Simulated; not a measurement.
# ZnO (zincite): optical response by level

How does ZnO (zincite) absorb light if electrons and holes don't interact? Plan: HSE06 for the gap; optics with PBE on 9×9×4; optics with r2SCAN on 9×9×4; optics with PBE and scissors to the HSE06 gap on 9×9×4.

Computed with the unnamed code (plane waves, PAW; no local fields, no excitons, unless a step's input says otherwise).

1 further run of the same task is left out (it didn't finish). Runs told in other sessions of the task aren't counted.

## (1) The system as given

The structure is hexagonal, space group P6_3mc (No. 186). The conventional cell has a = 3.235 Å, b = 3.235 Å, c = 5.211 Å, α = 90.00°, β = 90.00°, γ = 120.00°. Around Zn (site symmetry 3m) lie 4 O at 1.97 to 1.98 Å. Around O (site symmetry 3m) lie 4 Zn at 1.97 to 1.98 Å.

Structure file:

```cif
data_structure
_symmetry_space_group_name_H-M 'P6_3mc'
_symmetry_Int_Tables_number 186
_cell_length_a 3.2354
_cell_length_b 3.2354
_cell_length_c 5.2109
_cell_angle_alpha 90.000
_cell_angle_beta 90.000
_cell_angle_gamma 120.000
_cell_volume 47.24
loop_
_atom_site_label
_atom_site_type_symbol
_atom_site_symmetry_multiplicity
_atom_site_Wyckoff_symbol
_atom_site_fract_x
_atom_site_fract_y
_atom_site_fract_z
_atom_site_occupancy
Zn1 Zn 2 b 0.33333 0.66667 0.49966 1
O1 O 2 b 0.66667 0.33333 0.37935 1
```

Cell and atoms come from an earlier r2SCAN relaxation.

## (2) The gap to aim at

Contents of input.yaml:

```yaml
crystal:
  lattice:
    - [3.2353522091, 0.0, 0.0]
    - [-1.6176761045, 2.8018972033, 0.0]
    - [0.0, 0.0, 5.2109131157]
  atoms:
    - { symbol: Zn, position: [0.3333333333, 0.6666666667, 0.499655108] }
    - { symbol: Zn, position: [0.6666666667, 0.3333333333, -0.000344892] }
    - { symbol: O, position: [0.6666666667, 0.3333333333, 0.379354892] }
    - { symbol: O, position: [0.3333333333, 0.6666666667, 0.879354892] }
kpoints:
  mp_grid: { grid: [6, 6, 4] }
  band_path:
    path:
      - [0.0, 0.0, 0.0]
      - [0.5, 0.0, 0.0]
      - [0.3333333333, 0.3333333333, 0.0]
      - [0.0, 0.0, 0.5]
      - [0.5, 0.0, 0.5]
      - [0.3333333333, 0.3333333333, 0.5]
    npoints: 1
hamiltonian:
  xc: hse06
scf:
  occupations: { method: fixed }
  n_extra_bands: 5
output:
  forces: true
  stress: true
  eigenvalues: true
```

The run is started by

```bash
dft run input.yaml --threads 4 --pin off --max-ram 3686MiB --backend cpu --events-out ev --progress --plain --runs-dir out
```

What it wrote:

```text
Warning: output.stress: scf.convergence.dr2_threshold = 1e-7 eV (the SCF's general default) is looser than the 4e-10 eV advised for a printed stress (1e-10 eV for each atom of the cell: 4). What an SCF threshold leaves in a stress goes as its square root, and in the free energy as the threshold itself, and one threshold admits the most on a small cell: of the crystals measured, under no hybrid functional and no lock of the moments, on runs that ended without the residual-converged pass, on stresses that held no estimate of that error, the worst erred by over 100 MPa in a component at 1e-7 eV an atom and by under 5 at 1e-10. Set scf.convergence.dr2_threshold to 4e-10 eV or tighter. The threshold is an SCF's pass mark: one that does not reach it within its budget of iterations ends unconverged, or closes short of it on a stop that the run arms, and scf.convergence.dr2_threshold's page says what that costs each kind of run
Warning: output.stress: scf.exx.energy_threshold = 1e-6 eV is looser than the 4e-8 eV advised for a stress under a hybrid functional (1e-8 eV for each atom of the cell: 4). Every SCF of the exchange loop can meet its threshold on dr2 while the loop round them stops early: no threshold on dr2 bounds what that leaves in the stress. Set scf.exx.energy_threshold to 4e-8 eV or tighter. The threshold is the loop's pass mark: a loop that does not reach it within its budget of cycles ends unconverged, and scf.exx.energy_threshold's page has the law
Warning: RAYON_NUM_THREADS=4 ignored (pool sized by the plan → 4); use --threads N
scf.n_extra_bands = 5 over 18 filled bands (N_el = 36.0): the run solves 23 bands
Engine: dft, aarch64-unknown-linux-gnu
Pseudopotentials: kind: paw
Pseudopotential: Zn, paw, valence charge 12, recommended cutoff 420 eV (normal), Zn.paw
Pseudopotential: O, paw, valence charge 6, recommended cutoff 420 eV (normal), O.paw
Functional definition: HSE06
  parameter a = 0.25
  parameter omega = 0.11/bohr
  exchange = pbe_x - a*pbe_x_sr(omega) + a*exact_x_sr(omega)
  correlation = pbe_c
davidson cushion auto → on  (no smearing: the cushion is to keep the highest requested band from converging to the state above it; pin scf.eigensolver.cushion to override)
Crystal: 4 atoms, lattice volume = 47.238 Å³
Basis set: ecut = 420 eV, 941 PW (Γ), exchange–correlation on 48×48×72 points (8 copies of the dense FFT grid, shifted against one another)
Bands: 23, of which v1, the nominal top of the filled ones, is band 18 counted from 1 (17 counted from 0)
Symmetry: 12 space group operations
Space group: P63mc (ITA 186), of the structure as read, at distance tolerance 3.6e-5 Å
k-points: 21 of 144 (time reversal used)
Non-local potential: Zn, projectors of the file, l = 0: 2, l = 1: 2, l = 2: 3, l = 3: 1
Non-local potential: O, projectors of the file, l = 0: 2, l = 1: 2, l = 2: 1
PAW form: soft (Blöchl's): semilocal exchange-correlation on the pseudo side does not see the compensation charge
PAW frozen core: Zn, regenerated for the run's functional, and the local potential with it (the file was generated under x = pbe(κ = 0.804, μ = 0.2195149727645171), c = pbe(β = 0.06672455060314922))
PAW frozen core: O, regenerated for the run's functional, and the local potential with it (the file was generated under x = pbe(κ = 0.804, μ = 0.2195149727645171), c = pbe(β = 0.06672455060314922))
PAW one-centre angular grid: Zn, 590 points (default); XC on 64 Gauss nodes
PAW one-centre angular grid: O, 110 points (default); XC on 96 Gauss nodes
Initial density: superposition of atomic densities (neutral atoms: chi_scale 0, normalization atom), corrected by the library's trained network
Initial wavefunctions: pseudopotential atomic-orbital guess
Functional: x = pbe(κ = 0.804, μ = 0.2195149727645171), c = pbe(β = 0.06672455060314922), warm-up for x = pbe(κ = 0.804, μ = 0.2195149727645171) + 0.25 (exact − pbe) at short range (hse, ω = 0.20786987370883472 Å⁻¹), c = pbe(β = 0.06672455060314922); HSE06 as pw.x's `hse` composes it (authors' and Libxc's form: `xc: wpbeh`)
SCF iter   1: F=—  HF=-7773.665022 eV  |F-HF|=—  |Δ(HF+E_count)|=         —  Δρ=2.31e-3  dr2=1.32e-3  ethr=1.77e-3  ⟨swp⟩=8.7  Hψ=2427  notcnv=0
preconditioner: auto → none  [insulator: Δε(μ)=0.829 eV  Ē_g=13.529 eV  n_scr=22 (ndim 8)  ℏωp=32.4 eV  f_vac=0.034]
SCF iter   2: F=—  HF=-7773.665276 eV  |F-HF|=—  |Δ(HF+E_count)|=   2.54e-4  Δρ=1.36e-3  dr2=4.86e-4  ethr=3.68e-6  ⟨swp⟩=4.3  Hψ=1954  notcnv=0
iter 3 solved again at ethr=3.48e-8 eV; its pass at ethr=1.35e-6 eV (dr2=1.25e-5 eV) is discarded
SCF iter   3: F=-7773.665127 eV  HF=-7773.665063 eV  |F-HF|=6.48e-5  |Δ(HF+E_count)|=   2.13e-4  Δρ=2.91e-4  dr2=1.26e-5  ethr=3.48e-8  ⟨swp⟩=2.5  Hψ=2580  notcnv=0
SCF 1 stopped early in 3 iterations: F = -7773.665127 eV  dr2 = 1.26e-5
Initial density: handed on by an earlier stage of this run
Initial wavefunctions: those handed on with the density
Functional: x = pbe(κ = 0.804, μ = 0.2195149727645171) + 0.25 (exact − pbe) at short range (hse, ω = 0.20786987370883472 Å⁻¹), c = pbe(β = 0.06672455060314922); HSE06 as pw.x's `hse` composes it (authors' and Libxc's form: `xc: wpbeh`)
Exchange kernel: α = 0.2500, screened, ω = 0.2079 Å⁻¹, Wigner–Seitz truncation, v(0) = 1044.5271 eV·Å³, q-mesh 6×6×4, nearest image of the exchange supercell L = 19.41 Å, pair-density grid 18×18×30, without the augmentation charges, whose exchange is taken in its separable form by FFT convolution over the k-point mesh (sized by the pseudopotential files, 20×20×36 at the most), smooth part of the exact exchange by density-matrix convolution
Frozen-core exchange: fock
SCF iter   1: F=—  HF=-7773.455411 eV  |F-HF|=—  |Δ(HF+E_count)|=         —  Δρ=2.66e-2  dr2=1.82e-1  ethr=3.51e-7  ⟨swp⟩=7.4  Hψ=2818  notcnv=0
preconditioner: auto → none  [insulator: Δε(μ)=2.606 eV  Ē_g=16.547 eV  n_scr=22 (ndim 8)  ℏωp=32.4 eV  f_vac=0.033]
SCF iter   2: F=—  HF=-7773.398032 eV  |F-HF|=—  |Δ(HF+E_count)|=   5.74e-2  Δρ=4.50e-3  dr2=7.19e-3  ethr=3.51e-7  ⟨swp⟩=5.0  Hψ=2420  notcnv=0
SCF iter   3: F=—  HF=-7773.413319 eV  |F-HF|=—  |Δ(HF+E_count)|=   1.53e-2  Δρ=5.86e-3  dr2=7.99e-3  ethr=3.51e-7  ⟨swp⟩=5.0  Hψ=2116  notcnv=0
SCF iter   4: F=—  HF=-7773.412087 eV  |F-HF|=—  |Δ(HF+E_count)|=   1.23e-3  Δρ=2.21e-3  dr2=1.02e-3  ethr=3.51e-7  ⟨swp⟩=4.0  Hψ=1877  notcnv=0
SCF iter   5: F=—  HF=-7773.413367 eV  |F-HF|=—  |Δ(HF+E_count)|=   1.28e-3  Δρ=1.11e-3  dr2=3.66e-4  ethr=3.51e-7  ⟨swp⟩=4.0  Hψ=1774  notcnv=0
SCF iter   6: F=—  HF=-7773.413246 eV  |F-HF|=—  |Δ(HF+E_count)|=   1.21e-4  Δρ=4.81e-4  dr2=1.05e-4  ethr=3.51e-7  ⟨swp⟩=3.3  Hψ=1574  notcnv=0
SCF iter   7: F=-7773.413215 eV  HF=-7773.413217 eV  |F-HF|=2.06e-6  |Δ(HF+E_count)|=   2.96e-5  Δρ=4.11e-5  dr2=1.61e-6  ethr=2.61e-7  ⟨swp⟩=3.0  Hψ=1210  notcnv=0
SCF 2 stopped early in 7 iterations: F = -7773.413215 eV  dr2 = 1.61e-6
  Residual-converged pass: ⟨swp⟩=4.0  Hψ=1616  notcnv=0  max |occ|·‖R‖ = 6.1e-6 eV (tolerance 6.7e-6 eV)  dr2=1.55e-6  dr2_onsite=5.81e-8  max |Δocc| = 0.0e0
hybrid outer 1: dexx = +2.423e-2 eV, tail = 9.23e-5 eV
Exchange kernel: α = 0.2500, screened, ω = 0.2079 Å⁻¹, Wigner–Seitz truncation, v(0) = 1044.5271 eV·Å³, q-mesh 6×6×4, nearest image of the exchange supercell L = 19.41 Å, pair-density grid 18×18×30, without the augmentation charges, whose exchange is taken in its separable form by FFT convolution over the k-point mesh (sized by the pseudopotential files, 20×20×36 at the most), smooth part of the exact exchange by density-matrix convolution
Frozen-core exchange: fock
SCF iter   1: F=—  HF=-7773.411930 eV  |F-HF|=—  |Δ(HF+E_count)|=         —  Δρ=1.39e-4  dr2=6.73e-6  ethr=1.28e-6  ⟨swp⟩=3.0  Hψ=1146  notcnv=0
preconditioner: auto → none  [insulator: Δε(μ)=2.532 eV  Ē_g=16.295 eV  n_scr=22 (ndim 8)  ℏωp=32.4 eV  f_vac=0.048]
SCF iter   2: F=—  HF=-7773.411931 eV  |F-HF|=—  |Δ(HF+E_count)|=   1.04e-6  Δρ=1.77e-5  dr2=3.25e-7  ethr=1.43e-8  ⟨swp⟩=4.0  Hψ=1708  notcnv=0
SCF iter   3: F=—  HF=-7773.411933 eV  |F-HF|=—  |Δ(HF+E_count)|=   1.62e-6  Δρ=2.00e-5  dr2=1.21e-7  ethr=1.98e-10  ⟨swp⟩=4.6  Hψ=1987  notcnv=0
SCF iter   4: F=—  HF=-7773.411933 eV  |F-HF|=—  |Δ(HF+E_count)|=   3.19e-8  Δρ=1.95e-6  dr2=5.48e-9  ethr=1.98e-10  ⟨swp⟩=3.0  Hψ=1418  notcnv=0
SCF iter   5: F=-7773.411933 eV  HF=-7773.411933 eV  |F-HF|=4.36e-9  |Δ(HF+E_count)|=   3.12e-8  Δρ=3.81e-6  dr2=4.82e-9  ethr=2.62e-12  ⟨swp⟩=5.0  Hψ=1948  notcnv=0  defer=1
SCF 3 converged in 5 iterations: F = -7773.411933 eV  dr2 = 4.82e-9
  Residual-converged pass: ⟨swp⟩=2.1  Hψ=948  notcnv=0  max |occ|·‖R‖ = 6.0e-7 eV (tolerance 6.3e-7 eV)  dr2=4.82e-9  dr2_onsite=9.85e-10  max |Δocc| = 0.0e0
hybrid outer 2: dexx = +1.563e-6 eV, tail = 4.02e-8 eV, Δε = 5.17e-3 eV (about 1.36e-4 eV left of the loop's levels), ΔF = 8.78e-4 eV/Å (tail 2.87e-4)
NSCF: frozen V_eff on 6 k-points
hybrid SCF converged: 2 outer / 12 inner (+3 warm-up), last move |dexx| = 1.56e-6 eV, tail = 4.02e-8 eV
Stability not checked: this state was not tested for a lower state beside it, because the functional holds exact exchange (a hybrid, or Hartree-Fock), whose exchange loop this test does not read (fock_operator; see scf.lower_state_search)
Free energy (F): -7773.411932 eV
Frozen-core exchange: fock
Harris-Foulkes:  -7773.411932 eV  (|F-HF|=4.36e-9)
Internal energy: -7773.411932 eV  (E = F + TS)
E sigma→0 (E₀):  -7773.411932 eV
Fermi energy:    6.049375 eV
--- Per-component energies (eV) ---
  E_band       = -5.050332
  E_kinetic    = 613.591833
  E_local      = -4012.514663  (includes V_loc(G=0)·N_el)
  E_nonlocal   = 1341.693815
  E_hartree    = 1660.401059
  E_xc         = -334.129221
  E_vxc        = -230.825247  (∫ρ·V_xc dr)
  E_exx        = -122.773674  (= α·E_x^exact, valence–valence)
  E_paw        = -3950.648824  (= ΣΔE_a)
  E_vpaw       = -792.258580  (= ΣTr[D̂ρ^β])
  E_aug_tail   = 0.004156  (compensation charges beyond the density's cutoff)
  E_ewald      = -2970.264427
  E_core_change = 1.228014  (= ΣΔE_core)
  E_smearing   = -0.000000  (= −TS)
  E_closure    = 0.000000  (closes the sum)
  Σ components = -7773.411932   (vs F -7773.411932, Δ=0.00e0)
--- Forces (eV/Å), atoms counted from 1 ---
  atom   1  Zn     0.00000000     0.00000000    -0.00747804
  atom   2  Zn    -0.00000000    -0.00000000    -0.00747804
  atom   3  O      0.00000000     0.00000000     0.00746546
  atom   4  O     -0.00000000    -0.00000000     0.00746546
  max |Σ_I F_I| component: 2.52e-5 eV/Å
--- Stress (GPa, compression-positive) ---
        1.726967       0.000000      -0.000000
       -0.000000       1.726967      -0.000000
       -0.000000      -0.000000       1.504692
  P = ⅓ Tr σ = 1.6529 GPa (16.529 kbar)
--- Band table (eV; the first three rows and the last of 21) ---
  k-point 0: bands = ["-13.4666", "-12.7085", "-0.6692", "-0.6692", "-0.6294", "-0.4742", "-0.4742", "0.1128", "0.3833", "0.3833", "0.5825", "0.5825", "1.0480", "5.1970", "5.1970", "5.9734", "6.0494", "6.0494", "8.5818", "13.3341", "16.3840", "21.1628", "21.1628"]
  k-point 1: bands = ["-13.3602", "-12.8242", "-0.6790", "-0.6527", "-0.6527", "-0.5160", "-0.5160", "-0.3859", "0.4225", "0.4225", "0.5643", "0.5643", "2.0187", "5.0599", "5.3242", "5.3242", "5.9270", "5.9270", "9.6284", "12.7574", "16.8694", "20.5435", "21.1752"]
  k-point 2: bands = ["-13.0970", "-13.0970", "-0.6881", "-0.6881", "-0.5968", "-0.5968", "-0.5968", "-0.5968", "0.5035", "0.5035", "0.5035", "0.5035", "3.5432", "3.5432", "5.6277", "5.6277", "5.6277", "5.6277", "11.3399", "11.3399", "18.2882", "18.2882", "21.4481"]
  k-point 20: bands = ["-12.5636", "-12.5636", "-0.4775", "-0.4775", "-0.3532", "-0.3532", "0.1708", "0.1708", "0.3871", "0.3871", "0.9173", "0.9173", "1.8475", "1.8475", "3.0801", "3.0801", "4.7437", "4.7437", "15.9403", "15.9403", "16.1443", "16.1443", "17.2683"]
```

It took 29 s on 4 threads of Arm Neoverse V2, shared host; peak memory 1.3 GiB.

HSE06 puts the least direct gap over the mesh and the named points at 2.532 eV, and the least gap at 2.532 eV.

[end of part 1 of 3]
